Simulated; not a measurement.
**CH4GeN2: one molecule under many settings**

How do the results and run time of CH4GeN2 respond when the settings are drawn wide?

Program: an electronic-structure code, Gaussian basis. Level of theory: the settings change from run to run. These are calculated values, not measurements.

### Step 1. The geometry

The geometry comes from an earlier relaxation with PBE0-D4 in a triple-zeta def2 set; it is a stationary point, not always the lowest conformer.

8 atoms, charge 0, spin multiplicity 1.

Atoms are counted from 1 here; the program's logs count them from 0.

Bond lengths: N1–Ge2 1.814 Å, N1–H5 1.007 Å, N1–H6 1.007 Å, Ge2–H7 1.593 Å, C3–N4 1.147 Å, C3–H8 1.069 Å. Angles: Ge2–N1–H5 122.1°, Ge2–N1–H6 125.2°, H5–N1–H6 112.6°, N1–Ge2–H7 93.7°, N4–C3–H8 179.1°.

Geometry (Å):

```
N    -0.7688    1.4720   -0.6998
Ge    0.4959    0.2305   -1.0851
C     0.3508   -2.1554    1.0294
N     0.6304   -1.3540    1.8015
H    -1.7249    1.3724   -0.9997
H    -0.6287    2.2818   -0.1179
H     1.6465    1.0095   -0.3067
H     0.0911   -2.9140    0.3224
```

### Step 2. CCSD(T)/def2-mTZVPP

This run has a point charge of 1.00 e beside it.

Contents of in.yaml:

```yaml
crystal:
  periodic: [false, false, false]
  atoms:
    - {symbol: N, position_ang: [-0.768822, 1.471969, -0.699803]}
    - {symbol: Ge, position_ang: [0.495852, 0.230497, -1.085135]}
    - {symbol: C, position_ang: [0.350784, -2.155401, 1.029402]}
    - {symbol: N, position_ang: [0.630369, -1.354034, 1.801546]}
    - {symbol: H, position_ang: [-1.724893, 1.372424, -0.999708]}
    - {symbol: H, position_ang: [-0.628737, 2.281826, -0.117903]}
    - {symbol: H, position_ang: [1.646501, 1.009518, -0.306653]}
    - {symbol: H, position_ang: [0.091144, -2.913999, 0.322354]}
basis:
  gaussian: {orbitals: def2-mTZVPP, point_charges: [{charge: 1.00, position_ang: [6.025, 0.827, 0.241]}]}
hamiltonian: {xc: {name: HF}}
correlation: {method: ccsd_t}
```

On the command line:

```
dft run in.yaml --threads 2 --pin off --events-out ev --progress --plain --max-ram 4352MiB
```

The program printed:

```text
Functional definition: HF
  name "HF"
  cite "Fock, Z. Phys. 61, 126 (1930) doi:10.1007/BF01340294"
  parent pbe
  exchange = exact_x
  correlation = 0
1139 factors; integrals over basis functions are off by at most 1.1e-3 eV
mean field evaluation 1: about -60527.2027 eV, gradient 4.2e1 eV
mean field evaluation 2: about -60527.2426 eV, gradient 4.2e1 eV
mean field evaluation 4: about -60531.2670 eV, gradient 4.1e0 eV
mean field evaluation 8: about -60531.3312 eV, gradient 4.1e-1 eV
mean field evaluation 16: about -60527.2030 eV, gradient 4.2e1 eV
mean field -60531.33190424 eV, -2224.4854178705 hartree, gradient 9.7e-7 eV, S^2 0.000000; 0 other end points of the search recorded, 0 dependent functions left out
12 core orbitals not correlated: weight in the atoms' cores, before any rotation towards them, 1.000 or more for the frozen orbitals, at most 0.000 for the correlated occupied ones
reference -60531.33190424 eV, -2224.4854178705 hartree; 16, 16 occupied and 95, 95 virtual orbitals, 1139 factors
second order -19.38203232 eV of doubles, -0.00000000 eV of singles
cycle   1  -19.12159332 eV  change    2.6e-1 eV  update   1.2e-1
cycle   2  -19.81058686 eV  change   -6.9e-1 eV  update   3.8e-2
cycle   3  -19.95500813 eV  change   -1.4e-1 eV  update   2.1e-2
cycle   4  -19.94165021 eV  change    1.3e-2 eV  update   6.2e-3
cycle   5  -19.94727807 eV  change   -5.6e-3 eV  update   3.6e-3
cycle   6  -19.94771844 eV  change   -4.4e-4 eV  update   1.2e-3
cycle   7  -19.94711285 eV  change    6.1e-4 eV  update   5.0e-4
cycle   8  -19.94706888 eV  change    4.4e-5 eV  update   1.8e-4
cycle   9  -19.94703393 eV  change    3.5e-5 eV  update   6.4e-5
cycle  10  -19.94698407 eV  change    5.0e-5 eV  update   2.1e-5
cycle  11  -19.94697641 eV  change    7.7e-6 eV  update   7.5e-6
perturbative correction -0.84325067 eV, -0.0309888904 hartree
Total energy: -60552.12213131 eV, -2225.2494446233 hartree
```

Wall time 19 s (2 threads of Arm Neoverse V2, shared host); peak memory 0.68 GiB.

T1 0.015.

### Step 3. B97/def2-TZVPD

Options: charge -1, multiplicity 2, restricted open-shell orbitals, atoms shaken by 0.03 Å.

Contents of in.yaml:

```yaml
crystal:
  periodic: [false, false, false]
  atoms:
    - {symbol: N, position_ang: [-0.794744, 1.427941, -0.664913]}
    - {symbol: Ge, position_ang: [0.481774, 0.274848, -1.092173]}
    - {symbol: C, position_ang: [0.366203, -2.132676, 1.026327]}
    - {symbol: N, position_ang: [0.655253, -1.354089, 1.807307]}
    - {symbol: H, position_ang: [-1.775183, 1.378546, -0.960856]}
    - {symbol: H, position_ang: [-0.615175, 2.272254, -0.163484]}
    - {symbol: H, position_ang: [1.706458, 1.004715, -0.345853]}
    - {symbol: H, position_ang: [0.143286, -2.901615, 0.335469]}
basis:
  gaussian: {orbitals: def2-TZVPD}
total_charge: -1
magnetization: {spin_polarized: false, initial_magnetization: 1}
hamiltonian: {xc: {name: B97}}
```

The command is unchanged.

The program printed, cut to the lines that bear on the results:

```text
Functional definition: B97
  name "B97"
  cite "Becke, J. Chem. Phys. 107, 8554 (1997) doi:10.1063/1.475007"
[...]
      + integral(e_c_pw_opposite_spin*poly(b97_u_opposite, cos0, cos1, cos2))
1150 factors; their error is unknown
[...]
mean field -60596.16549608 eV, -2226.8680084247 hartree, gradient 3.1e-5 eV, S^2 0.750000; 11 other end points of the search recorded, 0 dependent functions left out
reference -60596.16554271 eV, -2226.8680101383 hartree; 29, 28 occupied and 172, 173 virtual orbitals, 1150 factors
Total energy: -60596.16554271 eV, -2226.8680101383 hartree
```

Wall time 34 s (2 threads of Arm Neoverse V2, shared host); peak memory 0.81 GiB.

### Step 4. B2GP-PLYP/def2-SVPD

Contents of in.yaml:

```yaml
crystal:
  periodic: [false, false, false]
  atoms:
    - {symbol: N, position_ang: [-0.768822, 1.471969, -0.699803]}
    - {symbol: Ge, position_ang: [0.495852, 0.230497, -1.085135]}
    - {symbol: C, position_ang: [0.350784, -2.155401, 1.029402]}
    - {symbol: N, position_ang: [0.630369, -1.354034, 1.801546]}
    - {symbol: H, position_ang: [-1.724893, 1.372424, -0.999708]}
    - {symbol: H, position_ang: [-0.628737, 2.281826, -0.117903]}
    - {symbol: H, position_ang: [1.646501, 1.009518, -0.306653]}
    - {symbol: H, position_ang: [0.091144, -2.913999, 0.322354]}
basis:
  gaussian: {orbitals: def2-SVPD}
hamiltonian: {xc: {name: B2GP-PLYP}}
output: {forces: true}
```

Same command.

The program printed, cut to the lines that bear on the results:

```text
Functional definition: B2GP-PLYP
  name "B2GP-PLYP"
  cite "Karton, Tarnopolsky, Lamère, Schatz & Martin, J. Phys. Chem. A 112, 12868 (2008) doi:10.1021/jp801805p"
  cite "Becke, Phys. Rev. A 38, 3098 (1988) doi:10.1103/PhysRevA.38.3098"
  cite "Lee, Yang & Parr, Phys. Rev. B 37, 785 (1988) doi:10.1103/PhysRevB.37.785"
[...]
1279 factors; integrals over basis functions are off by at most 1.2e-3 eV
[...]
mean field -60562.24986383 eV, -2225.6216319284 hartree, gradient 8.4e-6 eV, S^2 0.000000; 0 other end points of the search recorded, 0 dependent functions left out
12 core orbitals not correlated: weight in the atoms' cores, before any rotation towards them, 1.000 or more for the frozen orbitals, at most 0.000 for the correlated occupied ones
reference -60562.24998941 eV, -2225.6216365435 hartree; 16, 16 occupied and 102, 102 virtual orbitals, 1279 factors
second order -22.54253226 eV of doubles, -0.00000000 eV of singles
[...]
Total energy: -60570.36530103 eV, -2225.9198687445 hartree
Atom 0 at    -0.768822     1.471969    -0.699803 Å, force    -0.041199     0.025808     0.016293 eV/Å
Atom 1 at     0.495852     0.230497    -1.085135 Å, force     0.313972    -0.060645    -0.053123 eV/Å
Atom 2 at     0.350784    -2.155401     1.029402 Å, force    -0.394686    -1.197401    -1.034182 eV/Å
Atom 3 at     0.630369    -1.354034     1.801546 Å, force     0.444983     1.290826     1.228848 eV/Å
Atom 4 at    -1.724893     1.372424    -0.999708 Å, force    -0.192345    -0.007447    -0.066053 eV/Å
Atom 5 at    -0.628737     2.281826    -0.117903 Å, force     0.028504     0.179942     0.117766 eV/Å
Atom 6 at     1.646501     1.009518    -0.306653 Å, force    -0.106174    -0.073303    -0.068084 eV/Å
Atom 7 at     0.091144    -2.913999     0.322354 Å, force    -0.053056    -0.157779    -0.141464 eV/Å
Dipole moment:    -0.359522    -0.259049    -0.268356 e Å
```

Run time: 11 s. Hardware: 2 threads of Arm Neoverse V2, shared host; peak memory 0.48 GiB.

Largest force 1.837 eV/Å, dipole 2.49 D.

### Step 5. PBE/cc-pVDZ

This run has charge +1, multiplicity 2, atoms shaken by 0.15 Å, the search for lower states set to light.

Contents of in.yaml:

```yaml
crystal:
  periodic: [false, false, false]
  atoms:
    - {symbol: N, position_ang: [-0.746818, 1.478145, -0.580361]}
    - {symbol: Ge, position_ang: [0.648617, 0.478777, -1.289711]}
    - {symbol: C, position_ang: [0.493559, -2.076636, 1.146681]}
    - {symbol: N, position_ang: [0.810897, -1.484709, 1.911641]}
    - {symbol: H, position_ang: [-1.812543, 1.438247, -0.743825]}
    - {symbol: H, position_ang: [-0.481375, 2.187047, -0.093861]}
    - {symbol: H, position_ang: [1.499975, 1.049748, -0.366370]}
    - {symbol: H, position_ang: [0.228043, -2.804490, 0.207886]}
basis:
  gaussian: {orbitals: cc-pVDZ}
total_charge: 1
magnetization: {spin_polarized: true, initial_magnetization: 1}
hamiltonian: {xc: {name: PBE}}
scf: {lower_state_search: light}
output: {forces: true}
```

Launched as before.

The program printed, cut to the lines that bear on the results:

```text
Functional definition: PBE
  name "PBE"
  cite "Perdew, Burke & Ernzerhof, Phys. Rev. Lett. 77, 3865 (1996) doi:10.1103/PhysRevLett.77.3865"
  parent pbe
[...]
1183 factors; their error is unknown
[...]
mean field -60572.80248040 eV, -2226.0094334345 hartree, gradient 5.8e-6 eV, S^2 0.752609; 8 other end points of the search recorded, 0 dependent functions left out
[...]
reference -60572.80251412 eV, -2226.0094346738 hartree; 28, 27 occupied and 61, 62 virtual orbitals, 1183 factors
Total energy: -60572.80251412 eV, -2226.0094346738 hartree
Atom 0 at    -0.746818     1.478145    -0.580361 Å, force    -3.799637    -7.733993    -5.393615 eV/Å
Atom 1 at     0.648617     0.478777    -1.289711 Å, force    -3.931461    -0.436745    -1.805358 eV/Å
Atom 2 at     0.493559    -2.076636     1.146681 Å, force    -9.794621   -19.647419   -25.444114 eV/Å
Atom 3 at     0.810897    -1.484709     1.911641 Å, force     9.154335    17.636559    22.358516 eV/Å
Atom 4 at    -1.812543     1.438247    -0.743825 Å, force     1.805671     0.003542     0.206046 eV/Å
Atom 5 at    -0.481375     2.187047    -0.093861 Å, force     2.416870     6.917710     4.386512 eV/Å
Atom 6 at     1.499975     1.049748    -0.366370 Å, force     3.543357     1.297280     2.798499 eV/Å
Atom 7 at     0.228043    -2.804490     0.207886 Å, force     0.605485     1.963064     2.893515 eV/Å
Dipole moment:    -0.377481     0.302709    -0.830924 e Å
```

Wall time 6 s (2 threads of Arm Neoverse V2, shared host).

Largest force 33.606 eV/Å, ⟨S²⟩ 0.753.

### Step 6. SVWN5/aug-cc-pVTZ

This run has a grid of angular degree 23.

Contents of in.yaml:

```yaml
crystal:
  periodic: [false, false, false]
  atoms:
    - {symbol: N, position_ang: [-0.768822, 1.471969, -0.699803]}
    - {symbol: Ge, position_ang: [0.495852, 0.230497, -1.085135]}
    - {symbol: C, position_ang: [0.350784, -2.155401, 1.029402]}
    - {symbol: N, position_ang: [0.630369, -1.354034, 1.801546]}
    - {symbol: H, position_ang: [-1.724893, 1.372424, -0.999708]}
    - {symbol: H, position_ang: [-0.628737, 2.281826, -0.117903]}
    - {symbol: H, position_ang: [1.646501, 1.009518, -0.306653]}
    - {symbol: H, position_ang: [0.091144, -2.913999, 0.322354]}
basis:
  gaussian: {orbitals: aug-cc-pVTZ, final_grid: {core_spheres: 8, valence_spheres: 7, degree: 23}}
hamiltonian: {xc: {name: SVWN5}}
output: {forces: true}
```

Launched as before.

The program printed, cut to the lines that bear on the results:

```text
Functional definition: SVWN5
  name "SVWN5"
  cite "Dirac, Proc. Camb. Phil. Soc. 26, 376 (1930) doi:10.1017/S0305004100016108"
  cite "Slater, Phys. Rev. 81, 385 (1951) doi:10.1103/PhysRev.81.385"
  cite "Vosko, Wilk & Nusair, Can. J. Phys. 58, 1200 (1980) doi:10.1139/p80-159"
[...]
1298 factors; their error is unknown
[...]
mean field -60481.67310116 eV, -2222.6604905173 hartree, gradient 3.1e-5 eV, S^2 0.000000; 0 other end points of the search recorded, 0 dependent functions left out
[...]
reference -60481.67316638 eV, -2222.6604929140 hartree; 28, 28 occupied and 261, 261 virtual orbitals, 1298 factors
Total energy: -60481.67316638 eV, -2222.6604929140 hartree
Atom 0 at    -0.768822     1.471969    -0.699803 Å, force     0.508235    -0.426258    -0.130839 eV/Å
Atom 1 at     0.495852     0.230497    -1.085135 Å, force    -0.176239    -0.053140     0.087345 eV/Å
Atom 2 at     0.350784    -2.155401     1.029402 Å, force    -0.077988    -0.139377    -0.331974 eV/Å
Atom 3 at     0.630369    -1.354034     1.801546 Å, force     0.184799     0.539220     0.468481 eV/Å
Atom 4 at    -1.724893     1.372424    -0.999708 Å, force    -0.454727    -0.087721    -0.172488 eV/Å
Atom 5 at    -0.628737     2.281826    -0.117903 Å, force     0.110619     0.403527     0.286135 eV/Å
Atom 6 at     1.646501     1.009518    -0.306653 Å, force     0.002597     0.045891     0.048905 eV/Å
Atom 7 at     0.091144    -2.913999     0.322354 Å, force    -0.097294    -0.282141    -0.255565 eV/Å
Dipole moment:    -0.376645    -0.214585    -0.265646 e Å
```

Run time: 2.6 s. Hardware: 2 threads of Arm Neoverse V2, shared host; peak memory 0.39 GiB.

Largest force 0.738 eV/Å, dipole 2.44 D.

### Step 7. SPW92/x2c-TZVPPall

in.yaml, as its differences from that of step 6:

```diff
@@ -12,4 +12,4 @@
 basis:
-  gaussian: {orbitals: aug-cc-pVTZ, final_grid: {core_spheres: 8, valence_spheres: 7, degree: 23}}
-hamiltonian: {xc: {name: SVWN5}}
+  gaussian: {orbitals: x2c-TZVPPall}
+hamiltonian: {xc: {name: SPW92}}
 output: {forces: true}
```

The command is unchanged.

The program printed, cut to the lines that bear on the results:

```text
Functional definition: SPW92
  name "SPW92"
  cite "Dirac, Proc. Camb. Phil. Soc. 26, 376 (1930) doi:10.1017/S0305004100016108"
  cite "Slater, Phys. Rev. 81, 385 (1951) doi:10.1103/PhysRev.81.385"
  cite "Perdew & Wang, Phys. Rev. B 45, 13244 (1992) doi:10.1103/PhysRevB.45.13244"
[...]
1106 factors; their error is unknown
[...]
mean field -61071.85183058 eV, -2244.3491587860 hartree, gradient 3.0e-5 eV, S^2 0.000000; 0 other end points of the search recorded, 0 dependent functions left out
[...]
reference -61071.85186527 eV, -2244.3491600607 hartree; 28, 28 occupied and 169, 169 virtual orbitals, 1106 factors
Total energy: -61071.85186527 eV, -2244.3491600607 hartree
Relativity: scalar
Atom 0 at    -0.768822     1.471969    -0.699803 Å, force     0.483911    -0.368376    -0.113963 eV/Å
Atom 1 at     0.495852     0.230497    -1.085135 Å, force    -0.155152    -0.091617     0.066759 eV/Å
Atom 2 at     0.350784    -2.155401     1.029402 Å, force    -0.080794    -0.141051    -0.322298 eV/Å
Atom 3 at     0.630369    -1.354034     1.801546 Å, force     0.189349     0.539853     0.470815 eV/Å
Atom 4 at    -1.724893     1.372424    -0.999708 Å, force    -0.441386    -0.093359    -0.166873 eV/Å
Atom 5 at    -0.628737     2.281826    -0.117903 Å, force     0.107259     0.383841     0.274055 eV/Å
Atom 6 at     1.646501     1.009518    -0.306653 Å, force    -0.004385     0.057441     0.054521 eV/Å
Atom 7 at     0.091144    -2.913999     0.322354 Å, force    -0.098802    -0.286732    -0.263016 eV/Å
Dipole moment:    -0.391016    -0.222032    -0.281650 e Å
```

Wall time 1.8 s (2 threads of Arm Neoverse V2, shared host).

Largest force 0.741 eV/Å, dipole 2.55 D.

### Step 8. r2SCANh/def2-SVP

Set apart from the defaults: a point charge of 1.00 e beside it, D3(BJ) dispersion, high accuracy.

in.yaml, as its differences from that of step 7:

```diff
@@ -12,4 +12,5 @@
 basis:
-  gaussian: {orbitals: x2c-TZVPPall}
-hamiltonian: {xc: {name: SPW92}}
+  gaussian: {orbitals: def2-SVP, point_charges: [{charge: 1.00, position_ang: [4.750, -0.793, -0.905]}]}
+hamiltonian: {xc: {name: r2SCANh}, dispersion: d3bj}
+accuracy: high
 output: {forces: true}
```

Same command.

The program printed, cut to the lines that bear on the results:

```text
Warning: the engine holds no damping parameters fitted to this dispersion correction and functional, so the run takes those fitted to r2scanh beside the three-body term, which d3bj leaves out (hamiltonian.dispersion, under Limitations)
Functional definition: r2SCANh
  name "r2SCANh"
  cite "Bursch, Neugebauer, Ehlert & Grimme, J. Chem. Phys. 156, 134105 (2022) doi:10.1063/5.0086040"
  cite "Furness, Kaplan, Ning, Perdew & Sun, J. Phys. Chem. Lett. 11, 8208 (2020) doi:10.1021/acs.jpclett.0c02405"
  cite "Furness, Kaplan, Ning, Perdew & Sun, J. Phys. Chem. Lett. 11, 9248 (2020) doi:10.1021/acs.jpclett.0c03077"
  parent r2scan
[...]
2053 factors; integrals over basis functions are off by at most 4.5e-9 eV
[...]
mean field -60585.91814471 eV, -2226.4914252079 hartree, gradient 8.9e-8 eV, S^2 0.000000; 0 other end points of the search recorded, 0 dependent functions left out
[...]
reference -60585.91814536 eV, -2226.4914252317 hartree; 28, 28 occupied and 66, 66 virtual orbitals, 2053 factors
Total energy: -60585.96332720 eV, -2226.4930856336 hartree
Atom 0 at    -0.768822     1.471969    -0.699803 Å, force     0.685336    -0.580733    -0.173003 eV/Å
Atom 1 at     0.495852     0.230497    -1.085135 Å, force    -0.483377     0.248343    -0.028486 eV/Å
Atom 2 at     0.350784    -2.155401     1.029402 Å, force    -0.200943    -0.561011    -0.496601 eV/Å
Atom 3 at     0.630369    -1.354034     1.801546 Å, force     0.395622     0.847214     0.695527 eV/Å
Atom 4 at    -1.724893     1.372424    -0.999708 Å, force    -0.321794    -0.053961    -0.120283 eV/Å
Atom 5 at    -0.628737     2.281826    -0.117903 Å, force     0.042119     0.267363     0.197935 eV/Å
Atom 6 at     1.646501     1.009518    -0.306653 Å, force     0.219140     0.087206     0.104766 eV/Å
Atom 7 at     0.091144    -2.913999     0.322354 Å, force    -0.196628    -0.340669    -0.231571 eV/Å
Dipole moment:    -0.710748    -0.145399    -0.214553 e Å
```

Wall time 9 s (2 threads of Arm Neoverse V2, shared host); peak memory 0.38 GiB.

Largest force 1.165 eV/Å, dipole 3.63 D.

### Step 9. B2PLYP/def2-mTZVPP

This run has charge -1, multiplicity 2, atoms shaken by 0.03 Å, high accuracy.

Contents of in.yaml:

```yaml
crystal:
  periodic: [false, false, false]
  atoms:
    - {symbol: N, position_ang: [-0.817301, 1.469946, -0.704772]}
    - {symbol: Ge, position_ang: [0.473193, 0.193752, -1.105425]}
    - {symbol: C, position_ang: [0.372534, -2.175487, 1.020964]}
    - {symbol: N, position_ang: [0.605633, -1.376222, 1.825305]}
    - {symbol: H, position_ang: [-1.690328, 1.350318, -0.945422]}
    - {symbol: H, position_ang: [-0.618051, 2.290507, -0.113150]}
    - {symbol: H, position_ang: [1.633484, 1.043195, -0.239608]}
    - {symbol: H, position_ang: [0.121602, -2.924019, 0.265961]}
basis:
  gaussian: {orbitals: def2-mTZVPP}
total_charge: -1
magnetization: {spin_polarized: true, initial_magnetization: 1}
hamiltonian: {xc: {name: B2PLYP}}
accuracy: high
```

Launched as before.

The program printed, cut to the lines that bear on the results:

```text
Functional definition: B2PLYP
  name "B2PLYP"
  cite "Grimme, J. Chem. Phys. 124, 034108 (2006) doi:10.1063/1.2148954"
  cite "Becke, Phys. Rev. A 38, 3098 (1988) doi:10.1103/PhysRevA.38.3098"
  cite "Lee, Yang & Parr, Phys. Rev. B 37, 785 (1988) doi:10.1103/PhysRevB.37.785"
[...]
2422 factors; integrals over basis functions are off by at most 2.5e-8 eV
[...]
mean field -60579.06445960 eV, -2226.2395569257 hartree, gradient 4.8e-8 eV, S^2 0.761029; 0 other end points of the search recorded, 0 dependent functions left out
12 core orbitals not correlated: weight in the atoms' cores, before any rotation towards them, 1.000 or more for the frozen orbitals, at most 0.000 for the correlated occupied ones
reference -60579.06448461 eV, -2226.2395578448 hartree; 17, 16 occupied and 94, 95 virtual orbitals, 2422 factors
second order -24.44324854 eV of doubles, -0.00000000 eV of singles
Total energy: -60585.66416172 eV, -2226.4820915050 hartree
```

It took 15 s on 2 threads of Arm Neoverse V2, shared host; peak memory 0.68 GiB.

⟨S²⟩ 0.761.

### Step 10. All runs side by side

```
              level  charge  multiplicity               geometry  functions  energy (eV)   time
CCSD(T)/def2-mTZVPP       0             1  relaxed, point charge        123   -60552.122   19 s
     B97/def2-TZVPD      -1             2                 shaken        201   -60596.166   34 s
B2GP-PLYP/def2-SVPD       0             1                relaxed        130   -60570.365   11 s
        PBE/cc-pVDZ       1             2                 shaken         89   -60572.803    6 s
  SVWN5/aug-cc-pVTZ       0             1                relaxed        289   -60481.673  2.6 s
 SPW92/x2c-TZVPPall       0             1                relaxed        197   -61071.852  1.8 s
   r2SCANh/def2-SVP       0             1  relaxed, point charge         94   -60585.963    9 s
 B2PLYP/def2-mTZVPP      -1             2                 shaken        123   -60585.664   15 s
```

### Step 11. Outcome

| quantity | value |
| --- | --- |
| runs | 8 |
| quickest | SPW92/x2c-TZVPPall, 1.8 s |
| slowest | B97/def2-TZVPD, 34 s |
| spread of total energies, same state and geometry | 590.2 eV |
| dipole, same state and geometry | 2.44 to 2.55 D |

Run time spans a factor of 19, from SPW92/x2c-TZVPPall to B97/def2-TZVPD. The jobs differ in tasks and options as well as level. The totals spread over 590 eV; they can't be compared across methods or bases. Some of these runs are scalar-relativistic and others not, which shifts the totals of all-electron atoms past neon by eV; core potentials, where a basis has them, take the core out of the total altogether. At the PBE0-D4/def2-TZVP geometry and in the same state, runs without warnings or point charges leave forces up to 1.84 eV/Å (B2GP-PLYP/def2-SVPD). At that geometry and state the dipole changes by 4 % between the lowest and highest value.
